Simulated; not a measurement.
Geometry optimisation, DFT PBE, scalar-relativistic, plane waves, PAW.

The input (input.yaml):

```yaml
crystal:
  lattice:
    - [-10.08, 0.0, 0.0]
    - [0.0, -8.74, 0.0]
    - [0.0, 0.0, 8.24]
  atoms:
    - { symbol: Si, position: [0.2543, 0.1668, 0.4377] }
    - { symbol: Si, position: [0.5043, 0.6668, 0.4377] }
    - { symbol: Si, position: [0.4957, 0.3332, 0.9377] }
    - { symbol: Si, position: [0.4957, 0.6668, 0.0623] }
    - { symbol: O, position: [0.5, 0.6672, 0.25] }
    - { symbol: O, position: [0.5, 0.3328, 0.75] }
    - { symbol: O, position: [0.49185, 0.5, 0.5] }
    - { symbol: O, position: [0.50815, 0.5, 0.0] }
    - { symbol: O, position: [0.3735, 0.7452, 0.5044] }
    - { symbol: O, position: [0.3735, 0.2548, 0.4956] }
    - { symbol: O, position: [0.6265, 0.7452, 0.9956] }
    - { symbol: O, position: [0.6265, 0.2548, 0.0044] }
    - { symbol: Si, position: [0.2543, 0.8332, 0.5623] }
    - { symbol: Si, position: [0.2457, 0.8332, 0.9377] }
    - { symbol: Si, position: [0.2457, 0.1668, 0.0623] }
    - { symbol: O, position: [0.25, 0.1672, 0.25] }
    - { symbol: O, position: [0.25, 0.8328, 0.75] }
    - { symbol: O, position: [0.24185, 0.0, 0.5] }
    - { symbol: O, position: [0.25815, 0.0, 0.0] }
    - { symbol: O, position: [0.1235, 0.2452, 0.5044] }
    - { symbol: O, position: [0.1235, 0.7548, 0.4956] }
    - { symbol: O, position: [0.3765, 0.2452, 0.9956] }
    - { symbol: O, position: [0.3765, 0.7548, 0.0044] }
    - { symbol: Si, position: [0.0043, 0.3332, 0.5623] }
    - { symbol: Si, position: [0.0043, 0.6668, 0.4377] }
    - { symbol: Si, position: [0.9957, 0.3332, 0.9377] }
    - { symbol: Si, position: [0.9957, 0.6668, 0.0623] }
    - { symbol: O, position: [0.0, 0.6672, 0.25] }
    - { symbol: O, position: [0.0, 0.3328, 0.75] }
    - { symbol: O, position: [0.99185, 0.5, 0.5] }
    - { symbol: O, position: [0.00815, 0.5, 0.0] }
    - { symbol: O, position: [0.8735, 0.7452, 0.5044] }
    - { symbol: O, position: [0.8735, 0.2548, 0.4956] }
    - { symbol: O, position: [0.1265, 0.7452, 0.9956] }
    - { symbol: O, position: [0.1265, 0.2548, 0.0044] }
    - { symbol: Si, position: [0.7543, 0.8332, 0.5623] }
    - { symbol: Si, position: [0.7543, 0.1668, 0.4377] }
    - { symbol: Si, position: [0.7457, 0.8332, 0.9377] }
    - { symbol: Si, position: [0.7457, 0.1668, 0.0623] }
    - { symbol: O, position: [0.75, 0.1672, 0.25] }
    - { symbol: O, position: [0.75, 0.8328, 0.75] }
    - { symbol: O, position: [0.74185, 0.0, 0.5] }
    - { symbol: O, position: [0.75815, 0.0, 0.0] }
    - { symbol: O, position: [0.6235, 0.2452, 0.5044] }
    - { symbol: O, position: [0.6235, 0.7548, 0.4956] }
    - { symbol: O, position: [0.8765, 0.2452, 0.9956] }
    - { symbol: O, position: [0.8765, 0.7548, 0.0044] }
total_charge: 2
basis:
  ecutwfc: 420.0
kpoints:
  mp_grid: { grid: [1, 1, 2] }
hamiltonian:
  xc: pbe
  pseudopotentials: { kind: paw, paw: { folder: soft_1 } }
scf:
  occupations: { method: gaussian, width: 0.05 }
  lower_state_search: "off"
relax:
  f_tol: 0.03
  max_steps: 60
  adjacent_minimum: "off"
```

Run as:

```bash
$ dft run input.yaml --threads 2 --pin off --max-ram 5120MiB --backend cpu --events-out ev --progress --plain --runs-dir out
```

Where does it end, and by what steps?

The forces met the threshold. The force dipped under the threshold on the way, but the program's further checks kept it going. Limits of this set-up: coarse k mesh, no spin, though dangling bonds at a vacancy may carry it, a small cell, in which the defect meets its images, charged cell in a uniform background, uncorrected. After 40 steps the energy has fallen by 14.099 eV; O7 moved furthest, 1.26 Å. Joined: O6–O10 (2.55 → 1.36 Å), O7–O44 (2.59 → 1.36 Å).

| step | energy less start (eV) | largest force component (eV/Å) | accepted |
| --- | --- | --- | --- |
| 0 | 0.0000 | 5.083 | yes |
| 2 | -3.0945 | 1.638 | yes |
| 4 | -6.1084 | 3.198 | yes |
| 6 | -8.5839 | 13.224 | no |
| 8 | -10.6491 | 1.222 | yes |
| 10 | -12.4483 | 1.263 | yes |
| 12 | -13.2119 | 0.318 | yes |
| 14 | -13.4034 | 0.854 | yes |
| 16 | -13.7185 | 0.198 | yes |
| 18 | -13.9309 | 0.531 | yes |
| 20 | -13.9406 | 0.538 | no |
| 22 | -14.0116 | 0.116 | yes |
| 24 | -14.0234 | 0.065 | yes |
| 26 | -14.0456 | 0.121 | yes |
| 28 | -14.0561 | 0.036 | yes |
| 30 | -14.0743 | 0.134 | yes |
| 32 | -14.0862 | 0.077 | yes |
| 34 | -14.0936 | 0.083 | no |
| 36 | -14.0972 | 0.026 | yes |
| 38 | -14.0985 | 0.038 | yes |
| 40 | -14.0990 | 0.023 | yes |

```xyz
47
Lattice="-10.0800 0.0000 0.0000 0.0000 -8.7400 0.0000 0.0000 0.0000 8.2400" Properties=species:S:1:pos:R:3
Si -2.738 -1.476 3.789
Si -5.402 -5.654 3.449
Si -4.575 -2.695 7.455
Si -5.183 -5.521 0.365
O -5.101 -5.107 1.964
O -4.371 -1.934 5.843
O -6.203 -4.237 4.264
O -4.854 -4.264 -0.653
O -4.117 -6.208 4.252
O -3.981 -2.531 4.681
O -6.699 -5.966 8.297
O -5.732 -1.772 -0.174
Si -2.850 -7.186 4.669
Si -2.615 -7.087 7.863
Si -2.218 -1.361 0.694
O -2.892 -1.555 2.189
O -2.550 -7.041 6.241
O -3.144 -0.037 4.357
O -2.305 0.166 0.205
O -1.381 -2.242 4.194
O -1.583 -6.806 3.747
O -3.098 -2.345 7.967
O -4.121 -6.704 0.101
Si -0.126 -3.153 4.766
Si -0.085 -6.193 3.645
Si -9.793 -2.806 7.873
Si -10.051 -5.794 0.547
O 0.366 -6.144 2.095
O -0.273 -2.998 6.363
O -10.234 -4.702 4.316
O 0.448 -4.241 0.348
O -9.112 -7.205 4.391
O -8.792 -2.552 4.177
O -1.549 -6.018 8.461
O -0.686 -1.883 0.581
Si -7.559 -7.626 4.596
Si -7.503 -1.877 3.525
Si -7.602 -7.172 7.693
Si -7.215 -1.360 0.382
O -7.417 -1.873 1.928
O -7.153 -7.458 6.151
O -7.187 -0.444 4.176
O -7.335 0.243 0.363
O -6.047 -3.046 3.620
O -6.634 -6.676 3.621
O -8.341 -2.082 7.717
O -9.167 -6.744 -0.448
```

Whether the end is a true minimum wasn't checked by a vibrational analysis.

The run took 7.4 min on 2 threads of Arm Neoverse V2, with other jobs on the host, peak memory 1.4 GiB.
